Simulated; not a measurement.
# GeP+ (triplet): the correlation ladder at distance Ge1–P2 = 2.304 Å, cc-pVDZ

How much of the correlation energy of GeP+ (triplet) does each wave-function method recover here?

Program: an electronic-structure code, Gaussian basis. Level of theory: cc-pVDZ, core rule «outside noble gas», up to 19 orbitals frozen. These are calculated values, not measurements.

The runs, in order: UHF; CCSD(T) on ROHF; CCSD(T) on UHF; BCCD(T) on ROHF; CISD as a restricted active space (open shells left free, so some higher excitations enter); CCSDT(Q) on ROHF; CCSDT(Q) on UHF; CCSDTQ on ROHF; CCSDTQ on UHF; CASSCF and MRCISD+Q, 4 electrons in 4 orbitals; CASSCF and NEVPT2, 4 electrons in 4 orbitals; CASSCF and MRCISD+Q, 8 electrons in 8 orbitals; CASSCF and NEVPT2, 8 electrons in 8 orbitals; Full CI.

7 further runs of the same task are left out: 4 for a known fault of the program, 3 that didn't finish. Runs told in other sessions of the task aren't counted.

## 1. The geometry

The geometry derives from a PBE0/def2-TZVP stationary point (not a proven minimum). One bond is set to the value named and the two fragments are kept rigid. No spin-orbit coupling is included. The filled d shell of Ge may be among the frozen orbitals whatever the setting's name suggests.

2 atoms, charge 1, spin multiplicity 3.

Atoms are counted from 1 here; the program's logs count them from 0.

Bond lengths: Ge1–P2 2.304 Å.

In the tables R marks a restricted open-shell determinant and U an unrestricted one; 'pair' is the active space of 4 electrons in 4 orbitals; 'valence' is the active space of 8 electrons in 8 orbitals; energies count from the table's Hartree-Fock row.

## 2. UHF

Input file in.yaml:

```yaml
crystal:
  periodic: [false, false, false]
  atoms:
    - {symbol: Ge, position_ang: [0.000000, 0.000000, 0.000000]}
    - {symbol: P, position_ang: [0.000000, 0.000000, 2.303500]}
basis:
  gaussian: {orbitals: cc-pVDZ}
total_charge: 1
magnetization: {spin_polarized: true, initial_magnetization: 2}
hamiltonian: {xc: hf}
output: {orbitals: {seedname: orbitals}}
```

Run with:

```console
> dft run in.yaml --threads 1 --pin off --events-out ev --progress --plain --max-ram 4096MiB --backend cpu
```

What it wrote:

```text
Functional definition: HF
  name "HF"
  cite "Fock, Z. Phys. 61, 126 (1930) doi:10.1007/BF01340294"
  parent pbe
  exchange = exact_x
  correlation = 0
521 factors; integrals over basis functions are off by at most 9.1e-4 eV
mean field evaluation 1: about -65733.2650 eV, gradient 1.3e1 eV
mean field evaluation 2: about -65733.3368 eV, gradient 1.3e1 eV
mean field evaluation 4: about -65735.2083 eV, gradient 1.7e0 eV
mean field evaluation 8: about -65735.2737 eV, gradient 6.6e-1 eV
mean field evaluation 16: about -65735.8149 eV, gradient 1.5e0 eV
mean field evaluation 32: about -65733.2650 eV, gradient 1.3e1 eV
mean field evaluation 64: about -65736.3296 eV, gradient 3.6e-1 eV
mean field evaluation 96: about -65736.3136 eV, gradient 3.9e-1 eV
mean field evaluation 128: about -65736.3701 eV, gradient 1.8e-1 eV
mean field evaluation 160: about -65731.3892 eV, gradient 9.7e0 eV
mean field evaluation 192: about -65735.2305 eV, gradient 4.6e-1 eV
mean field evaluation 224: about -65735.2452 eV, gradient 7.9e-1 eV
mean field evaluation 256: about -65735.2402 eV, gradient 3.6e-6 eV
mean field evaluation 288: about -65719.4795 eV, gradient 1.1e1 eV
mean field -65736.37280520 eV, -2415.7671428772 hartree, gradient 9.8e-6 eV, S^2 2.016352; 4 other end points of the search recorded, 0 dependent functions left out
reference -65736.37280520 eV, -2415.7671428772 hartree; 24, 22 occupied and 21, 23 virtual orbitals, 521 factors
Total energy: -65736.37280520 eV, -2415.7671428772 hartree
```

Wall time 2.7 s (1 thread of AMD EPYC 7R13, shared host).

From the report: ⟨S²⟩ of the determinant 2.016 (pure triplet: 2.00).

## 3. CCSD(T) on ROHF

Input file in.yaml:

```yaml
crystal:
  periodic: [false, false, false]
  atoms:
    - {symbol: Ge, position_ang: [0.000000, 0.000000, 0.000000]}
    - {symbol: P, position_ang: [0.000000, 0.000000, 2.303500]}
basis:
  gaussian: {orbitals: cc-pVDZ}
total_charge: 1
magnetization: {spin_polarized: false, initial_magnetization: 2}
correlation: {method: ccsd_t, electrons: outside_noble_gas}
```

Same command.

What it wrote, cut to the lines that bear on the results:

```text
Functional definition: HF
  name "HF"
  cite "Fock, Z. Phys. 61, 126 (1930) doi:10.1007/BF01340294"
  parent pbe
[...]
521 factors; integrals over basis functions are off by at most 9.1e-4 eV
[...]
mean field -65736.24742067 eV, -2415.7625350808 hartree, gradient 1.4e-7 eV, S^2 2.000000; 11 other end points of the search recorded, 0 dependent functions left out
[...]
determinant -65736.24742067 eV, -2415.7625350808 hartree, with singles and doubles -65740.63815965 eV, -2415.9238917622 hartree
determinant -65735.07912510 eV, -2415.7196010105 hartree, with singles and doubles -65740.02353324 eV, -2415.9013046580 hartree
determinant -65733.16600929 eV, -2415.6492953011 hartree, with singles and doubles -65737.39391752 eV, -2415.8046680629 hartree
19 core orbitals not correlated: weight in the atoms' cores, before any rotation towards them, 1.000 or more for the frozen orbitals, at most 0.000 for the correlated occupied ones
reference -65736.24742067 eV, -2415.7625350808 hartree; 5, 3 occupied and 21, 23 virtual orbitals, 521 factors
second order -3.43958431 eV of doubles, -0.07092600 eV of singles
cycle   1  -4.39064449 eV  change    9.4e-5 eV  update   7.5e-4
[...]
cycle   7  -4.39064592 eV  change   -2.1e-7 eV  update   1.9e-6
perturbative correction -0.16093595 eV, -0.0059142872 hartree
Total energy: -65740.79900255 eV, -2415.9298026296 hartree
```

It took 6.5 s on 1 thread of AMD EPYC 7R13, shared host.

From the report: correlation -4.5516 eV; T1 0.029; largest double amplitude 0.07.

## 4. CCSD(T) on UHF

Edit in.yaml of step 3 so:

```diff
@@ -8,3 +8,3 @@
 total_charge: 1
-magnetization: {spin_polarized: false, initial_magnetization: 2}
+magnetization: {spin_polarized: true, initial_magnetization: 2}
 correlation: {method: ccsd_t, electrons: outside_noble_gas}
```

Same command.

What it wrote, cut to the lines that bear on the results:

```text
Functional definition: HF
  name "HF"
  cite "Fock, Z. Phys. 61, 126 (1930) doi:10.1007/BF01340294"
  parent pbe
[...]
521 factors; integrals over basis functions are off by at most 9.1e-4 eV
[...]
mean field -65736.37280520 eV, -2415.7671428772 hartree, gradient 1.6e-6 eV, S^2 2.016352; 17 other end points of the search recorded, 0 dependent functions left out
determinant -65736.37280520 eV, -2415.7671428772 hartree, with singles and doubles -65740.64318811 eV, -2415.9240765545 hartree
determinant -65735.75750184 eV, -2415.7445308957 hartree, with singles and doubles -65740.03407715 eV, -2415.9016921397 hartree
determinant -65735.37476245 eV, -2415.7304654828 hartree, with singles and doubles -65739.91660379 eV, -2415.8973750734 hartree
determinant -65735.24019029 eV, -2415.7255200472 hartree, with singles and doubles -65740.02310678 eV, -2415.9012889860 hartree
determinant -65734.48598989 eV, -2415.6978036934 hartree, with singles and doubles -65738.20796473 eV, -2415.8345837460 hartree
determinant -65734.42820613 eV, -2415.6956801796 hartree, with singles and doubles -65738.08171841 eV, -2415.8299442794 hartree
determinant -65733.39142402 eV, -2415.6575791398 hartree, with singles and doubles -65737.40288414 eV, -2415.8049975802 hartree
19 core orbitals not correlated: weight in the atoms' cores, before any rotation towards them, 1.000 or more for the frozen orbitals, at most 0.000 for the correlated occupied ones
reference -65736.37280520 eV, -2415.7671428772 hartree; 5, 3 occupied and 21, 23 virtual orbitals, 521 factors
second order -3.35380501 eV of doubles, -0.00000000 eV of singles
cycle   1  -4.27018228 eV  change    2.0e-4 eV  update   8.1e-4
[...]
cycle   7  -4.27015487 eV  change   -1.8e-6 eV  update   2.1e-6
perturbative correction -0.15618805 eV, -0.0057398048 hartree
Total energy: -65740.79914812 eV, -2415.9298079792 hartree
```

It took 15 s on 1 thread of AMD EPYC 7R13, shared host.

From the report: ⟨S²⟩ of the determinant 2.016 (pure triplet: 2.00); correlation -4.4263 eV; T1 0.030; largest double amplitude 0.07.

## 5. BCCD(T) on ROHF

Edit in.yaml of step 4 so:

```diff
@@ -8,3 +8,3 @@
 total_charge: 1
-magnetization: {spin_polarized: true, initial_magnetization: 2}
-correlation: {method: ccsd_t, electrons: outside_noble_gas}
+magnetization: {spin_polarized: false, initial_magnetization: 2}
+correlation: {method: bccd_t, electrons: outside_noble_gas}
```

The command is unchanged.

What it wrote, cut to the lines that bear on the results:

```text
Functional definition: HF
  name "HF"
  cite "Fock, Z. Phys. 61, 126 (1930) doi:10.1007/BF01340294"
  parent pbe
[...]
521 factors; integrals over basis functions are off by at most 9.1e-4 eV
[...]
mean field -65736.24742067 eV, -2415.7625350808 hartree, gradient 1.4e-7 eV, S^2 2.000000; 11 other end points of the search recorded, 0 dependent functions left out
[...]
determinant -65736.24742067 eV, -2415.7625350808 hartree, with singles and doubles -65740.63815965 eV, -2415.9238917622 hartree
determinant -65735.07912510 eV, -2415.7196010105 hartree, with singles and doubles -65740.02353324 eV, -2415.9013046580 hartree
determinant -65733.16600929 eV, -2415.6492953011 hartree, with singles and doubles -65737.39391752 eV, -2415.8046680629 hartree
19 core orbitals not correlated: weight in the atoms' cores, before any rotation towards them, 1.000 or more for the frozen orbitals, at most 0.000 for the correlated occupied ones
reference -65736.24742067 eV, -2415.7625350808 hartree; 5, 3 occupied and 21, 23 virtual orbitals, 521 factors
second order -3.43958431 eV of doubles, -0.07092600 eV of singles
cycle   1  -4.38522910 eV  change    5.5e-3 eV  update   1.0e-2
[...]
cycle   8  -4.38193928 eV  change    2.8e-6 eV  update   9.8e-6
perturbative correction -0.16946556 eV, -0.0062277444 hartree
Total energy: -65740.79882551 eV, -2415.9297961237 hartree
```

It took 6.5 s on 1 thread of AMD EPYC 7R13, shared host.

From the report: correlation -4.5514 eV; largest double amplitude 0.07.

## 6. CISD as a restricted active space (open shells left free, so some higher excitations enter)

Edit in.yaml of step 5 so:

```diff
@@ -9,2 +9,2 @@
 magnetization: {spin_polarized: false, initial_magnetization: 2}
-correlation: {method: bccd_t, electrons: outside_noble_gas}
+correlation: {active_space: {ras: {orbitals: [3, 2, 21], electrons: 8, max_holes: 2, max_particles: 2}, fixed_orbitals: true}}
```

The command is unchanged.

What it wrote, cut to the lines that bear on the results:

```text
Functional definition: HF
  name "HF"
  cite "Fock, Z. Phys. 61, 126 (1930) doi:10.1007/BF01340294"
  parent pbe
[...]
521 factors; integrals over basis functions are off by at most 9.1e-4 eV
[...]
mean field -65736.24742067 eV, -2415.7625350808 hartree, gradient 1.4e-7 eV, S^2 2.000000; 10 other end points of the search recorded, 0 dependent functions left out
reference -65736.24742067 eV, -2415.7625350808 hartree; 24, 22 occupied and 21, 23 virtual orbitals, 521 factors
state -65740.36680326 eV, -2415.9139195988 hartree
Total energy: -65740.36680326 eV, -2415.9139195988 hartree
```

Run time: 2.6 s. Hardware: 1 thread of AMD EPYC 7R13, shared host.

From the report: 9,528 determinants.

## 7. CCSDT(Q) on ROHF

Edit in.yaml of step 6 so:

```diff
@@ -9,2 +9,2 @@
 magnetization: {spin_polarized: false, initial_magnetization: 2}
-correlation: {active_space: {ras: {orbitals: [3, 2, 21], electrons: 8, max_holes: 2, max_particles: 2}, fixed_orbitals: true}}
+correlation: {method: ccsdt_q, electrons: outside_noble_gas}
```

The command is unchanged.

What it wrote, cut to the lines that bear on the results:

```text
Functional definition: HF
  name "HF"
  cite "Fock, Z. Phys. 61, 126 (1930) doi:10.1007/BF01340294"
  parent pbe
[...]
855 factors; integrals over basis functions are off by at most 1.8e-7 eV
[...]
mean field -65736.24749825 eV, -2415.7625379316 hartree, gradient 2.3e-6 eV, S^2 2.000000; 13 other end points of the search recorded, 0 dependent functions left out
[...]
determinant -65736.24749825 eV, -2415.7625379316 hartree, with singles and doubles -65740.63823644 eV, -2415.9238945840 hartree
determinant -65735.07919991 eV, -2415.7196037596 hartree, with singles and doubles -65740.02360121 eV, -2415.9013071559 hartree
determinant -65733.16608832 eV, -2415.6492982054 hartree, with singles and doubles -65737.39407236 eV, -2415.8046737531 hartree
determinant -65729.09070377 eV, -2415.4995305858 hartree, with singles and doubles -65734.99694705 eV, -2415.7165810228 hartree
19 core orbitals not correlated: weight in the atoms' cores, before any rotation towards them, 1.000 or more for the frozen orbitals, at most 0.000 for the correlated occupied ones
reference -65736.24749825 eV, -2415.7625379316 hartree; 5, 3 occupied and 21, 23 virtual orbitals, 855 factors
second order -3.43958494 eV of doubles, -0.07092578 eV of singles
cycle   1  -4.11463149 eV  change   -6.0e-1 eV  update   8.7e-2
[...]
cycle  16  -4.59085159 eV  change    7.1e-7 eV  update   7.1e-7
perturbative correction -0.01091967 eV, -0.0004012905 hartree
Total energy: -65740.84926951 eV, -2415.9316499065 hartree
```

Run time: 12 s. Hardware: 1 thread of AMD EPYC 7R13, shared host.

From the report: correlation -4.6018 eV; T1 0.031; largest double amplitude 0.08.

## 8. CCSDT(Q) on UHF

Edit in.yaml of step 7 so:

```diff
@@ -8,3 +8,3 @@
 total_charge: 1
-magnetization: {spin_polarized: false, initial_magnetization: 2}
+magnetization: {spin_polarized: true, initial_magnetization: 2}
 correlation: {method: ccsdt_q, electrons: outside_noble_gas}
```

Same command.

What it wrote, cut to the lines that bear on the results:

```text
Functional definition: HF
  name "HF"
  cite "Fock, Z. Phys. 61, 126 (1930) doi:10.1007/BF01340294"
  parent pbe
[...]
855 factors; integrals over basis functions are off by at most 1.8e-7 eV
[...]
mean field -65736.37288306 eV, -2415.7671457384 hartree, gradient 3.2e-7 eV, S^2 2.016352; 17 other end points of the search recorded, 0 dependent functions left out
determinant -65736.37288306 eV, -2415.7671457384 hartree, with singles and doubles -65740.64326502 eV, -2415.9240793810 hartree
determinant -65735.75756993 eV, -2415.7445333982 hartree, with singles and doubles -65740.03414740 eV, -2415.9016947214 hartree
determinant -65735.37484478 eV, -2415.7304685084 hartree, with singles and doubles -65739.91668213 eV, -2415.8973779524 hartree
determinant -65735.24026643 eV, -2415.7255228453 hartree, with singles and doubles -65740.02317592 eV, -2415.9012915268 hartree
determinant -65734.48606683 eV, -2415.6978065211 hartree, with singles and doubles -65738.20804698 eV, -2415.8345867687 hartree
determinant -65734.42829372 eV, -2415.6956833983 hartree, with singles and doubles -65738.08181749 eV, -2415.8299479206 hartree
determinant -65733.39150509 eV, -2415.6575821192 hartree, with singles and doubles -65737.40297273 eV, -2415.8050008359 hartree
19 core orbitals not correlated: weight in the atoms' cores, before any rotation towards them, 1.000 or more for the frozen orbitals, at most 0.000 for the correlated occupied ones
reference -65736.37288306 eV, -2415.7671457384 hartree; 5, 3 occupied and 21, 23 virtual orbitals, 855 factors
second order -3.35380547 eV of doubles, -0.00000000 eV of singles
cycle   1  -3.96428478 eV  change   -6.1e-1 eV  update   8.9e-2
[...]
cycle  17  -4.46634958 eV  change    8.9e-8 eV  update   3.3e-7
perturbative correction -0.01183463 eV, -0.0004349147 hartree
Total energy: -65740.85106727 eV, -2415.9317159729 hartree
```

Run time: 21 s. Hardware: 1 thread of AMD EPYC 7R13, shared host.

From the report: ⟨S²⟩ of the determinant 2.016 (pure triplet: 2.00); correlation -4.4782 eV; T1 0.032; largest double amplitude 0.08.

## 9. CCSDTQ on ROHF

Edit in.yaml of step 8 so:

```diff
@@ -8,3 +8,3 @@
 total_charge: 1
-magnetization: {spin_polarized: true, initial_magnetization: 2}
-correlation: {method: ccsdt_q, electrons: outside_noble_gas}
+magnetization: {spin_polarized: false, initial_magnetization: 2}
+correlation: {method: ccsdtq, electrons: outside_noble_gas}
```

Run with:

```console
> dft run in.yaml --threads 2 --pin off --events-out ev --progress --plain --max-ram 24576MiB --backend cuda --devices 0, --max-vram 18GiB
```

What it wrote, cut to the lines that bear on the results:

```text
Functional definition: HF
  name "HF"
  cite "Fock, Z. Phys. 61, 126 (1930) doi:10.1007/BF01340294"
  parent pbe
[...]
855 factors; integrals over basis functions are off by at most 1.8e-7 eV
[...]
mean field -65736.24749825 eV, -2415.7625379316 hartree, gradient 2.3e-6 eV, S^2 2.000000; 13 other end points of the search recorded, 0 dependent functions left out
[...]
determinant -65736.24749825 eV, -2415.7625379316 hartree, with singles and doubles -65740.63823440 eV, -2415.9238945093 hartree
determinant -65735.07919991 eV, -2415.7196037596 hartree, with singles and doubles -65740.02359886 eV, -2415.9013070698 hartree
determinant -65733.16608832 eV, -2415.6492982056 hartree, with singles and doubles -65737.39398281 eV, -2415.8046704623 hartree
determinant -65729.09070377 eV, -2415.4995305858 hartree, with singles and doubles -65734.99694648 eV, -2415.7165810019 hartree
19 core orbitals not correlated: weight in the atoms' cores, before any rotation towards them, 1.000 or more for the frozen orbitals, at most 0.000 for the correlated occupied ones
reference -65736.24749825 eV, -2415.7625379316 hartree; 5, 3 occupied and 21, 23 virtual orbitals, 855 factors
second order -3.43958494 eV of doubles, -0.07092578 eV of singles
cycle   1  -4.11463293 eV  change   -6.0e-1 eV  update   8.7e-2
[...]
cycle  19  -4.60294264 eV  change   -2.4e-7 eV  update   5.0e-7
Total energy: -65740.85044089 eV, -2415.9316929538 hartree
```

Run time: 21 s. Hardware: 1 × H100 (card shared with other runs) with 2 threads of AMD EPYC 7R13, shared host; peak host memory 0.84 GiB.

From the report: correlation -4.6029 eV; T1 0.031; largest double amplitude 0.08.

## 10. CCSDTQ on UHF

Edit in.yaml of step 9 so:

```diff
@@ -8,3 +8,3 @@
 total_charge: 1
-magnetization: {spin_polarized: false, initial_magnetization: 2}
+magnetization: {spin_polarized: true, initial_magnetization: 2}
 correlation: {method: ccsdtq, electrons: outside_noble_gas}
```

Launched as before.

What it wrote, cut to the lines that bear on the results:

```text
Functional definition: HF
  name "HF"
  cite "Fock, Z. Phys. 61, 126 (1930) doi:10.1007/BF01340294"
  parent pbe
[...]
855 factors; integrals over basis functions are off by at most 1.8e-7 eV
[...]
mean field -65736.37288306 eV, -2415.7671457384 hartree, gradient 3.2e-7 eV, S^2 2.016352; 17 other end points of the search recorded, 0 dependent functions left out
determinant -65736.37288306 eV, -2415.7671457384 hartree, with singles and doubles -65740.64326276 eV, -2415.9240792979 hartree
determinant -65735.75756993 eV, -2415.7445333982 hartree, with singles and doubles -65740.03414346 eV, -2415.9016945766 hartree
determinant -65735.37484478 eV, -2415.7304685084 hartree, with singles and doubles -65739.91667884 eV, -2415.8973778316 hartree
determinant -65735.24026643 eV, -2415.7255228453 hartree, with singles and doubles -65740.02317378 eV, -2415.9012914484 hartree
determinant -65734.48606683 eV, -2415.6978065211 hartree, with singles and doubles -65738.20804341 eV, -2415.8345866373 hartree
determinant -65734.42829372 eV, -2415.6956833983 hartree, with singles and doubles -65738.08181233 eV, -2415.8299477307 hartree
determinant -65733.39150510 eV, -2415.6575821194 hartree, with singles and doubles -65737.40291793 eV, -2415.8049988219 hartree
19 core orbitals not correlated: weight in the atoms' cores, before any rotation towards them, 1.000 or more for the frozen orbitals, at most 0.000 for the correlated occupied ones
reference -65736.37288306 eV, -2415.7671457384 hartree; 5, 3 occupied and 21, 23 virtual orbitals, 855 factors
second order -3.35380547 eV of doubles, -0.00000000 eV of singles
cycle   1  -3.96428614 eV  change   -6.1e-1 eV  update   8.9e-2
[...]
cycle  19  -4.47802781 eV  change   -3.1e-7 eV  update   5.6e-7
Total energy: -65740.85091087 eV, -2415.9317102251 hartree
```

Run time: 37 s. Hardware: 1 × H100 (card shared with other runs) with 2 threads of AMD EPYC 7R13, shared host; peak host memory 0.84 GiB.

From the report: ⟨S²⟩ of the determinant 2.016 (pure triplet: 2.00); correlation -4.4780 eV; T1 0.032; largest double amplitude 0.08.

[end of part 1 of 2]
